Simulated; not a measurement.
**GeF+ (singlet): wB97M-V, B2PLYP over a scan of the distance Ge1–F2, cc-pVDZ**

How well do these functionals follow the top wave-function level for GeF+ (singlet) over a scan of the distance Ge1–F2?

Program: an electronic-structure code, Gaussian basis. Level of theory: cc-pVDZ, all electrons in the functionals, frozen cores in the correlation of double hybrids and RPA. These are calculated values, not measurements.

Plan: wB97M-V, B2PLYP, at 1.334 Å; 1.479 Å; 1.676 Å; 1.881 Å; 2.000 Å; 2.304 Å; 2.726 Å; 3.135 Å; 3.614 Å; 4.626 Å; 5.631 Å.

41 further runs of the same task are left out: 18 for a known fault of the program, 20 that didn't finish, 3 set aside as unsound or not needed.

**1. The geometry**

The geometry derives from a PBE0/def2-TZVP stationary point (not a proven minimum). One bond is set to the value named and the two fragments are kept rigid. No spin-orbit coupling is included. The filled d shell of Ge may be among the frozen orbitals whatever the setting's name suggests; the logs give the count.

2 atoms, charge 1, spin multiplicity 1.

Atoms are counted from 1 here; the program's logs count them from 0.

Bond lengths: Ge1–F2 1.676 Å.

No dispersion term is added; wB97M-V holds VV10 nonlocal correlation.

The geometry shown and the zero of energy belong to the point 1.676 Å. The yardstick, RCCSDTQ, and other wave-function levels (R restricted, U unrestricted, valence and pair active spaces) come from earlier runs.

**2. wB97M-V, 1.334 Å**

File in.yaml:

```yaml
crystal:
  periodic: [false, false, false]
  atoms:
    - {symbol: Ge, position_ang: [0.000000, 0.000000, 0.000000]}
    - {symbol: F, position_ang: [0.000000, 0.000000, 1.334000]}
basis:
  gaussian: {orbitals: cc-pVDZ}
total_charge: 1
hamiltonian: {xc: {name: wB97M-V}}
output: {forces: true, orbitals: {seedname: orbitals}}
```

The run is started by

```sh
dft run in.yaml --threads 1 --pin off --events-out ev --progress --plain --max-ram 2393MiB
```

Log (excerpt; [...] marks lines left out):

```text
Functional definition: wB97M-V
  name "wB97M-V"
  cite "Mardirossian & Head-Gordon, J. Chem. Phys. 144, 214110 (2016) doi:10.1063/1.4952647"
  cite "Becke, J. Chem. Phys. 107, 8554 (1997) doi:10.1063/1.475007"
  cite "Vydrov & Van Voorhis, J. Chem. Phys. 133, 244103 (2010) doi:10.1063/1.3521275"
  # Of w^i u^j: cxij and so on, Table III.
[...]
  gx(w, u) = 1 - cx + cx01*u + cx10*w
  gss(w, u) = css00 + css04*u^4 + css10*w + css20*w^2 + css43*w^4*u^3
  gos(w, u) = cos00 + cos10*w + (cos20 + cos21*u)*w^2 + (cos60 + cos61*u)*w^6
[...]
      + integral(e_c_pw_mod_opposite_spin*gos(b97_w_opposite, b97_u_opposite)) + vv10(b, c)
463 factors; integrals over basis functions are off by at most 5.3e-4 eV
104 factors; integrals over basis functions are off by at most 4.0e-6 eV
[...]
mean field -59217.84965272 eV, -2176.2158354374 hartree, gradient 8.1e-6 eV, S^2 0.000000; 0 other end points of the search recorded, 0 dependent functions left out
[...]
reference -59217.84967945 eV, -2176.2158364195 hartree; 20, 20 occupied and 21, 21 virtual orbitals, 463 factors
Total energy: -59217.84967945 eV, -2176.2158364195 hartree
Atom 0 at     0.000000     0.000000     0.000000 Å, force     0.000000     0.000000   -38.159167 eV/Å
Atom 1 at     0.000000     0.000000     1.334000 Å, force    -0.000000    -0.000000    38.159167 eV/Å
Dipole moment:    -0.000000     0.000000    -0.232627 e Å
```

Wall time 3.2 s (1 thread of Intel Xeon Platinum 8259CL at 2.50GHz, shared host).

**3. wB97M-V, 1.479 Å**

File in.yaml:

```yaml
crystal:
  periodic: [false, false, false]
  atoms:
    - {symbol: Ge, position_ang: [0.000000, 0.000000, 0.000000]}
    - {symbol: F, position_ang: [0.000000, 0.000000, 1.479000]}
basis:
  gaussian: {orbitals: cc-pVDZ}
total_charge: 1
hamiltonian: {xc: {name: wB97M-V}}
output: {orbitals: {seedname: orbitals}}
```

Launched as before.

Log (excerpt; [...] marks lines left out):

```text
Functional definition: wB97M-V
  name "wB97M-V"
  cite "Mardirossian & Head-Gordon, J. Chem. Phys. 144, 214110 (2016) doi:10.1063/1.4952647"
  cite "Becke, J. Chem. Phys. 107, 8554 (1997) doi:10.1063/1.475007"
  cite "Vydrov & Van Voorhis, J. Chem. Phys. 133, 244103 (2010) doi:10.1063/1.3521275"
  # Of w^i u^j: cxij and so on, Table III.
[...]
  gx(w, u) = 1 - cx + cx01*u + cx10*w
  gss(w, u) = css00 + css04*u^4 + css10*w + css20*w^2 + css43*w^4*u^3
  gos(w, u) = cos00 + cos10*w + (cos20 + cos21*u)*w^2 + (cos60 + cos61*u)*w^6
[...]
      + integral(e_c_pw_mod_opposite_spin*gos(b97_w_opposite, b97_u_opposite)) + vv10(b, c)
463 factors; integrals over basis functions are off by at most 7.2e-4 eV
104 factors; integrals over basis functions are off by at most 4.0e-6 eV
[...]
mean field -59221.50512940 eV, -2176.3501717274 hartree, gradient 1.5e-5 eV, S^2 0.000000; 0 other end points of the search recorded, 0 dependent functions left out
reference -59221.50515635 eV, -2176.3501727178 hartree; 20, 20 occupied and 21, 21 virtual orbitals, 463 factors
Total energy: -59221.50515635 eV, -2176.3501727178 hartree
```

Wall time 2.4 s (1 thread of Intel Xeon Platinum 8259CL at 2.50GHz, shared host).

**4. wB97M-V, 1.676 Å**

File in.yaml:

```yaml
crystal:
  periodic: [false, false, false]
  atoms:
    - {symbol: Ge, position_ang: [0.000000, 0.000000, 0.000000]}
    - {symbol: F, position_ang: [0.000000, 0.000000, 1.676300]}
basis:
  gaussian: {orbitals: cc-pVDZ}
total_charge: 1
hamiltonian: {xc: {name: wB97M-V}}
output: {forces: true, orbitals: {seedname: orbitals}}
```

Launched as before.

Log (excerpt; [...] marks lines left out):

```text
Functional definition: wB97M-V
  name "wB97M-V"
  cite "Mardirossian & Head-Gordon, J. Chem. Phys. 144, 214110 (2016) doi:10.1063/1.4952647"
  cite "Becke, J. Chem. Phys. 107, 8554 (1997) doi:10.1063/1.475007"
  cite "Vydrov & Van Voorhis, J. Chem. Phys. 133, 244103 (2010) doi:10.1063/1.3521275"
  # Of w^i u^j: cxij and so on, Table III.
[...]
  gx(w, u) = 1 - cx + cx01*u + cx10*w
  gss(w, u) = css00 + css04*u^4 + css10*w + css20*w^2 + css43*w^4*u^3
  gos(w, u) = cos00 + cos10*w + (cos20 + cos21*u)*w^2 + (cos60 + cos61*u)*w^6
[...]
      + integral(e_c_pw_mod_opposite_spin*gos(b97_w_opposite, b97_u_opposite)) + vv10(b, c)
460 factors; integrals over basis functions are off by at most 9.0e-4 eV
104 factors; integrals over basis functions are off by at most 4.0e-6 eV
[...]
mean field -59222.87006330 eV, -2176.4003321231 hartree, gradient 7.5e-6 eV, S^2 0.000000; 0 other end points of the search recorded, 0 dependent functions left out
[...]
reference -59222.87009072 eV, -2176.4003331308 hartree; 20, 20 occupied and 21, 21 virtual orbitals, 460 factors
Total energy: -59222.87009072 eV, -2176.4003331308 hartree
Atom 0 at     0.000000     0.000000     0.000000 Å, force    -0.000000     0.000000    -1.046764 eV/Å
Atom 1 at     0.000000     0.000000     1.676300 Å, force     0.000000    -0.000000     1.046764 eV/Å
Dipole moment:     0.000000    -0.000000    -0.598255 e Å
```

Wall time 3.1 s (1 thread of Intel Xeon Platinum 8259CL at 2.50GHz, shared host).

**5. wB97M-V, 1.881 Å**

Changes to in.yaml since step 4:

```diff
@@ -4,3 +4,3 @@
     - {symbol: Ge, position_ang: [0.000000, 0.000000, 0.000000]}
-    - {symbol: F, position_ang: [0.000000, 0.000000, 1.676300]}
+    - {symbol: F, position_ang: [0.000000, 0.000000, 1.881000]}
 basis:
```

The command is unchanged.

Log (excerpt; [...] marks lines left out):

```text
Functional definition: wB97M-V
  name "wB97M-V"
  cite "Mardirossian & Head-Gordon, J. Chem. Phys. 144, 214110 (2016) doi:10.1063/1.4952647"
  cite "Becke, J. Chem. Phys. 107, 8554 (1997) doi:10.1063/1.475007"
  cite "Vydrov & Van Voorhis, J. Chem. Phys. 133, 244103 (2010) doi:10.1063/1.3521275"
  # Of w^i u^j: cxij and so on, Table III.
[...]
  gx(w, u) = 1 - cx + cx01*u + cx10*w
  gss(w, u) = css00 + css04*u^4 + css10*w + css20*w^2 + css43*w^4*u^3
  gos(w, u) = cos00 + cos10*w + (cos20 + cos21*u)*w^2 + (cos60 + cos61*u)*w^6
[...]
      + integral(e_c_pw_mod_opposite_spin*gos(b97_w_opposite, b97_u_opposite)) + vv10(b, c)
458 factors; integrals over basis functions are off by at most 8.9e-4 eV
104 factors; integrals over basis functions are off by at most 4.0e-6 eV
[...]
mean field -59222.44521807 eV, -2176.3847193490 hartree, gradient 1.4e-5 eV, S^2 0.000000; 0 other end points of the search recorded, 0 dependent functions left out
[...]
reference -59222.44524612 eV, -2176.3847203796 hartree; 20, 20 occupied and 21, 21 virtual orbitals, 458 factors
Total energy: -59222.44524612 eV, -2176.3847203796 hartree
Atom 0 at     0.000000     0.000000     0.000000 Å, force     0.000000     0.000000     4.259772 eV/Å
Atom 1 at     0.000000     0.000000     1.881000 Å, force    -0.000000    -0.000000    -4.259772 eV/Å
Dipole moment:    -0.000000    -0.000000    -0.817609 e Å
```

Wall time 3.2 s (1 thread of Intel Xeon Platinum 8259CL at 2.50GHz, shared host).

From 1.676 Å: +9.8 kcal/mol.

**6. wB97M-V, 2.000 Å**

Changes to in.yaml since step 5:

```diff
@@ -4,3 +4,3 @@
     - {symbol: Ge, position_ang: [0.000000, 0.000000, 0.000000]}
-    - {symbol: F, position_ang: [0.000000, 0.000000, 1.881000]}
+    - {symbol: F, position_ang: [0.000000, 0.000000, 2.000000]}
 basis:
```

Same command.

Log (excerpt; [...] marks lines left out):

```text
Functional definition: wB97M-V
  name "wB97M-V"
  cite "Mardirossian & Head-Gordon, J. Chem. Phys. 144, 214110 (2016) doi:10.1063/1.4952647"
  cite "Becke, J. Chem. Phys. 107, 8554 (1997) doi:10.1063/1.475007"
  cite "Vydrov & Van Voorhis, J. Chem. Phys. 133, 244103 (2010) doi:10.1063/1.3521275"
  # Of w^i u^j: cxij and so on, Table III.
[...]
  gx(w, u) = 1 - cx + cx01*u + cx10*w
  gss(w, u) = css00 + css04*u^4 + css10*w + css20*w^2 + css43*w^4*u^3
  gos(w, u) = cos00 + cos10*w + (cos20 + cos21*u)*w^2 + (cos60 + cos61*u)*w^6
[...]
      + integral(e_c_pw_mod_opposite_spin*gos(b97_w_opposite, b97_u_opposite)) + vv10(b, c)
458 factors; integrals over basis functions are off by at most 8.5e-4 eV
104 factors; integrals over basis functions are off by at most 5.0e-6 eV
[...]
mean field -59221.85951355 eV, -2176.3631951047 hartree, gradient 2.1e-5 eV, S^2 0.000000; 0 other end points of the search recorded, 0 dependent functions left out
[...]
reference -59221.85954188 eV, -2176.3631961460 hartree; 20, 20 occupied and 21, 21 virtual orbitals, 458 factors
Total energy: -59221.85954188 eV, -2176.3631961460 hartree
Atom 0 at     0.000000     0.000000     0.000000 Å, force    -0.000000     0.000000     5.430135 eV/Å
Atom 1 at     0.000000     0.000000     2.000000 Å, force    -0.000000     0.000000    -5.430135 eV/Å
Dipole moment:    -0.000000     0.000000    -0.938541 e Å
```

It took 3.2 s on 1 thread of Intel Xeon Platinum 8259CL at 2.50GHz, shared host.

From 1.676 Å: +23.3 kcal/mol.

**7. wB97M-V, 2.304 Å**

File in.yaml:

```yaml
crystal:
  periodic: [false, false, false]
  atoms:
    - {symbol: Ge, position_ang: [0.000000, 0.000000, 0.000000]}
    - {symbol: F, position_ang: [0.000000, 0.000000, 2.304000]}
basis:
  gaussian: {orbitals: cc-pVDZ}
total_charge: 1
magnetization: {spin_polarized: true, initial_magnetization: 0}
hamiltonian: {xc: {name: wB97M-V}}
output: {orbitals: {seedname: orbitals}}
```

Same command.

Log (excerpt; [...] marks lines left out):

```text
Functional definition: wB97M-V
  name "wB97M-V"
  cite "Mardirossian & Head-Gordon, J. Chem. Phys. 144, 214110 (2016) doi:10.1063/1.4952647"
  cite "Becke, J. Chem. Phys. 107, 8554 (1997) doi:10.1063/1.475007"
  cite "Vydrov & Van Voorhis, J. Chem. Phys. 133, 244103 (2010) doi:10.1063/1.3521275"
  # Of w^i u^j: cxij and so on, Table III.
[...]
  gx(w, u) = 1 - cx + cx01*u + cx10*w
  gss(w, u) = css00 + css04*u^4 + css10*w + css20*w^2 + css43*w^4*u^3
  gos(w, u) = cos00 + cos10*w + (cos20 + cos21*u)*w^2 + (cos60 + cos61*u)*w^6
[...]
      + integral(e_c_pw_mod_opposite_spin*gos(b97_w_opposite, b97_u_opposite)) + vv10(b, c)
458 factors; integrals over basis functions are off by at most 1.0e-3 eV
104 factors; integrals over basis functions are off by at most 9.0e-6 eV
[...]
mean field -59220.09234125 eV, -2176.2982527207 hartree, gradient 2.1e-5 eV, S^2 0.000000; 0 other end points of the search recorded, 0 dependent functions left out
reference -59220.09236993 eV, -2176.2982537747 hartree; 20, 20 occupied and 21, 21 virtual orbitals, 458 factors
Total energy: -59220.09236993 eV, -2176.2982537747 hartree
```

Wall time 4.2 s (1 thread of Intel Xeon Platinum 8259CL at 2.50GHz, shared host).

From the report: ⟨S²⟩ of the determinant 0.000 (pure singlet: 0.00).

From 1.676 Å: +64.1 kcal/mol.

**8. wB97M-V, 2.726 Å**

Changes to in.yaml since step 7:

```diff
@@ -4,3 +4,3 @@
     - {symbol: Ge, position_ang: [0.000000, 0.000000, 0.000000]}
-    - {symbol: F, position_ang: [0.000000, 0.000000, 2.304000]}
+    - {symbol: F, position_ang: [0.000000, 0.000000, 2.726000]}
 basis:
```

The command is unchanged.

Log (excerpt; [...] marks lines left out):

```text
Functional definition: wB97M-V
  name "wB97M-V"
  cite "Mardirossian & Head-Gordon, J. Chem. Phys. 144, 214110 (2016) doi:10.1063/1.4952647"
  cite "Becke, J. Chem. Phys. 107, 8554 (1997) doi:10.1063/1.475007"
  cite "Vydrov & Van Voorhis, J. Chem. Phys. 133, 244103 (2010) doi:10.1063/1.3521275"
  # Of w^i u^j: cxij and so on, Table III.
[...]
  gx(w, u) = 1 - cx + cx01*u + cx10*w
  gss(w, u) = css00 + css04*u^4 + css10*w + css20*w^2 + css43*w^4*u^3
  gos(w, u) = cos00 + cos10*w + (cos20 + cos21*u)*w^2 + (cos60 + cos61*u)*w^6
[...]
      + integral(e_c_pw_mod_opposite_spin*gos(b97_w_opposite, b97_u_opposite)) + vv10(b, c)
460 factors; integrals over basis functions are off by at most 1.0e-3 eV
104 factors; integrals over basis functions are off by at most 1.9e-5 eV
[...]
mean field -59218.12860021 eV, -2176.2260865686 hartree, gradient 1.2e-5 eV, S^2 0.520636; 5 other end points of the search recorded, 0 dependent functions left out
reference -59218.12862878 eV, -2176.2260876184 hartree; 20, 20 occupied and 21, 21 virtual orbitals, 460 factors
Total energy: -59218.12862878 eV, -2176.2260876184 hartree
```

Wall time 16 s (1 thread of Intel Xeon Platinum 8259CL at 2.50GHz, shared host).

From the report: ⟨S²⟩ of the determinant 0.521 (pure singlet: 0.00). The determinant is far from a pure spin state, so its energy mixes those of several spin states (harmless only where they are near-degenerate, as at dissociation).

From 1.676 Å: +109.3 kcal/mol.

**9. wB97M-V, 3.135 Å**

Changes to in.yaml since step 8:

```diff
@@ -4,3 +4,3 @@
     - {symbol: Ge, position_ang: [0.000000, 0.000000, 0.000000]}
-    - {symbol: F, position_ang: [0.000000, 0.000000, 2.726000]}
+    - {symbol: F, position_ang: [0.000000, 0.000000, 3.135000]}
 basis:
```

Same command.

Log (excerpt; [...] marks lines left out):

```text
Functional definition: wB97M-V
  name "wB97M-V"
  cite "Mardirossian & Head-Gordon, J. Chem. Phys. 144, 214110 (2016) doi:10.1063/1.4952647"
  cite "Becke, J. Chem. Phys. 107, 8554 (1997) doi:10.1063/1.475007"
  cite "Vydrov & Van Voorhis, J. Chem. Phys. 133, 244103 (2010) doi:10.1063/1.3521275"
  # Of w^i u^j: cxij and so on, Table III.
[...]
  gx(w, u) = 1 - cx + cx01*u + cx10*w
  gss(w, u) = css00 + css04*u^4 + css10*w + css20*w^2 + css43*w^4*u^3
  gos(w, u) = cos00 + cos10*w + (cos20 + cos21*u)*w^2 + (cos60 + cos61*u)*w^6
[...]
      + integral(e_c_pw_mod_opposite_spin*gos(b97_w_opposite, b97_u_opposite)) + vv10(b, c)
459 factors; integrals over basis functions are off by at most 8.1e-4 eV
104 factors; integrals over basis functions are off by at most 3.2e-5 eV
[...]
mean field -59217.54072825 eV, -2176.2044826726 hartree, gradient 6.5e-7 eV, S^2 0.876168; 7 other end points of the search recorded, 0 dependent functions left out
reference -59217.54075592 eV, -2176.2044836894 hartree; 20, 20 occupied and 21, 21 virtual orbitals, 459 factors
Total energy: -59217.54075592 eV, -2176.2044836894 hartree
```

Wall time 30 s (1 thread of Intel Xeon Platinum 8259CL at 2.50GHz, shared host).

From the report: ⟨S²⟩ of the determinant 0.876 (pure singlet: 0.00). The determinant is far from a pure spin state, so its energy mixes those of several spin states (harmless only where they are near-degenerate, as at dissociation).

From 1.676 Å: +122.9 kcal/mol.

**10. wB97M-V, 3.614 Å**

Changes to in.yaml since step 9:

```diff
@@ -4,3 +4,3 @@
     - {symbol: Ge, position_ang: [0.000000, 0.000000, 0.000000]}
-    - {symbol: F, position_ang: [0.000000, 0.000000, 3.135000]}
+    - {symbol: F, position_ang: [0.000000, 0.000000, 3.614000]}
 basis:
```

Same command.

Log (excerpt; [...] marks lines left out):

```text
Functional definition: wB97M-V
  name "wB97M-V"
  cite "Mardirossian & Head-Gordon, J. Chem. Phys. 144, 214110 (2016) doi:10.1063/1.4952647"
  cite "Becke, J. Chem. Phys. 107, 8554 (1997) doi:10.1063/1.475007"
  cite "Vydrov & Van Voorhis, J. Chem. Phys. 133, 244103 (2010) doi:10.1063/1.3521275"
  # Of w^i u^j: cxij and so on, Table III.
[...]
  gx(w, u) = 1 - cx + cx01*u + cx10*w
  gss(w, u) = css00 + css04*u^4 + css10*w + css20*w^2 + css43*w^4*u^3
  gos(w, u) = cos00 + cos10*w + (cos20 + cos21*u)*w^2 + (cos60 + cos61*u)*w^6
[...]
      + integral(e_c_pw_mod_opposite_spin*gos(b97_w_opposite, b97_u_opposite)) + vv10(b, c)
459 factors; integrals over basis functions are off by at most 1.5e-4 eV
104 factors; integrals over basis functions are off by at most 4.7e-5 eV
[...]
mean field -59217.45126401 eV, -2176.2011949221 hartree, gradient 4.5e-6 eV, S^2 1.002469; 9 other end points of the search recorded, 0 dependent functions left out
reference -59217.45129050 eV, -2176.2011958956 hartree; 20, 20 occupied and 21, 21 virtual orbitals, 459 factors
Total energy: -59217.45129050 eV, -2176.2011958956 hartree
```

Wall time 58 s (1 thread of Intel Xeon Platinum 8259CL at 2.50GHz, shared host).

From the report: ⟨S²⟩ of the determinant 1.002 (pure singlet: 0.00). The determinant is far from a pure spin state, so its energy mixes those of several spin states (harmless only where they are near-degenerate, as at dissociation).

From 1.676 Å: +125.0 kcal/mol.

**11. wB97M-V, 4.626 Å**

Changes to in.yaml since step 10:

```diff
@@ -4,3 +4,3 @@
     - {symbol: Ge, position_ang: [0.000000, 0.000000, 0.000000]}
-    - {symbol: F, position_ang: [0.000000, 0.000000, 3.614000]}
+    - {symbol: F, position_ang: [0.000000, 0.000000, 4.626000]}
 basis:
```

Launched as before.

Log (excerpt; [...] marks lines left out):

```text
Functional definition: wB97M-V
  name "wB97M-V"
  cite "Mardirossian & Head-Gordon, J. Chem. Phys. 144, 214110 (2016) doi:10.1063/1.4952647"
  cite "Becke, J. Chem. Phys. 107, 8554 (1997) doi:10.1063/1.475007"
  cite "Vydrov & Van Voorhis, J. Chem. Phys. 133, 244103 (2010) doi:10.1063/1.3521275"
  # Of w^i u^j: cxij and so on, Table III.
[...]
  gx(w, u) = 1 - cx + cx01*u + cx10*w
  gss(w, u) = css00 + css04*u^4 + css10*w + css20*w^2 + css43*w^4*u^3
  gos(w, u) = cos00 + cos10*w + (cos20 + cos21*u)*w^2 + (cos60 + cos61*u)*w^6
[...]
      + integral(e_c_pw_mod_opposite_spin*gos(b97_w_opposite, b97_u_opposite)) + vv10(b, c)
456 factors; integrals over basis functions are off by at most 2.8e-4 eV
104 factors; integrals over basis functions are off by at most 6.6e-5 eV
[...]
mean field -59217.34342784 eV, -2176.1972320162 hartree, gradient 4.8e-6 eV, S^2 1.003115; 8 other end points of the search recorded, 0 dependent functions left out
reference -59217.34345538 eV, -2176.1972330283 hartree; 20, 20 occupied and 21, 21 virtual orbitals, 456 factors
Total energy: -59217.34345538 eV, -2176.1972330283 hartree
```

Run time: 40 s. Hardware: 1 thread of Intel Xeon Platinum 8259CL at 2.50GHz, shared host.

From the report: ⟨S²⟩ of the determinant 1.003 (pure singlet: 0.00). The determinant is far from a pure spin state, so its energy mixes those of several spin states (harmless only where they are near-degenerate, as at dissociation).

From 1.676 Å: +127.4 kcal/mol.

**12. wB97M-V, 5.631 Å**

Changes to in.yaml since step 11:

```diff
@@ -4,3 +4,3 @@
     - {symbol: Ge, position_ang: [0.000000, 0.000000, 0.000000]}
-    - {symbol: F, position_ang: [0.000000, 0.000000, 4.626000]}
+    - {symbol: F, position_ang: [0.000000, 0.000000, 5.631000]}
 basis:
```

The command is unchanged.

Log (excerpt; [...] marks lines left out):

```text
Functional definition: wB97M-V
  name "wB97M-V"
  cite "Mardirossian & Head-Gordon, J. Chem. Phys. 144, 214110 (2016) doi:10.1063/1.4952647"
  cite "Becke, J. Chem. Phys. 107, 8554 (1997) doi:10.1063/1.475007"
  cite "Vydrov & Van Voorhis, J. Chem. Phys. 133, 244103 (2010) doi:10.1063/1.3521275"
  # Of w^i u^j: cxij and so on, Table III.
[...]
  gx(w, u) = 1 - cx + cx01*u + cx10*w
  gss(w, u) = css00 + css04*u^4 + css10*w + css20*w^2 + css43*w^4*u^3
  gos(w, u) = cos00 + cos10*w + (cos20 + cos21*u)*w^2 + (cos60 + cos61*u)*w^6
[...]
      + integral(e_c_pw_mod_opposite_spin*gos(b97_w_opposite, b97_u_opposite)) + vv10(b, c)
456 factors; integrals over basis functions are off by at most 1.1e-4 eV
104 factors; integrals over basis functions are off by at most 7.8e-5 eV
[...]
mean field -59217.32539602 eV, -2176.1965693590 hartree, gradient 8.8e-6 eV, S^2 1.003105; 9 other end points of the search recorded, 0 dependent functions left out
reference -59217.32542539 eV, -2176.1965704381 hartree; 20, 20 occupied and 21, 21 virtual orbitals, 456 factors
Total energy: -59217.32542539 eV, -2176.1965704381 hartree
```

It took 53 s on 1 thread of Intel Xeon Platinum 8259CL at 2.50GHz, shared host.

From the report: ⟨S²⟩ of the determinant 1.003 (pure singlet: 0.00). The determinant is far from a pure spin state, so its energy mixes those of several spin states (harmless only where they are near-degenerate, as at dissociation).

From 1.676 Å: +127.9 kcal/mol.

**13. B2PLYP, 1.334 Å**

File in.yaml:

```yaml
crystal:
  periodic: [false, false, false]
  atoms:
    - {symbol: Ge, position_ang: [0.000000, 0.000000, 0.000000]}
    - {symbol: F, position_ang: [0.000000, 0.000000, 1.334000]}
basis:
  gaussian: {orbitals: cc-pVDZ}
total_charge: 1
hamiltonian: {xc: {name: B2PLYP}}
correlation: {electrons: outside_noble_gas}
```

Launched as before.

Log (excerpt; [...] marks lines left out):

```text
Functional definition: B2PLYP
  name "B2PLYP"
  cite "Grimme, J. Chem. Phys. 124, 034108 (2006) doi:10.1063/1.2148954"
  cite "Becke, Phys. Rev. A 38, 3098 (1988) doi:10.1103/PhysRevA.38.3098"
  cite "Lee, Yang & Parr, Phys. Rev. B 37, 785 (1988) doi:10.1103/PhysRevB.37.785"
[...]
463 factors; integrals over basis functions are off by at most 5.3e-4 eV
[...]
mean field -59206.20725515 eV, -2175.7879852181 hartree, gradient 3.0e-6 eV, S^2 0.000000; 0 other end points of the search recorded, 0 dependent functions left out
15 core orbitals not correlated: weight in the atoms' cores, before any rotation towards them, 0.525 or more for the frozen orbitals, at most 0.464 for the correlated occupied ones
reference -59206.20734815 eV, -2175.7879886358 hartree; 5, 5 occupied and 21, 21 virtual orbitals, 463 factors
second order -7.69827049 eV of doubles, -0.00000000 eV of singles
Total energy: -59208.28588118 eV, -2175.8643733158 hartree
```

It took 1.1 s on 1 thread of Intel Xeon Platinum 8259CL at 2.50GHz, shared host.

(Part 1 of 2 ends here.)
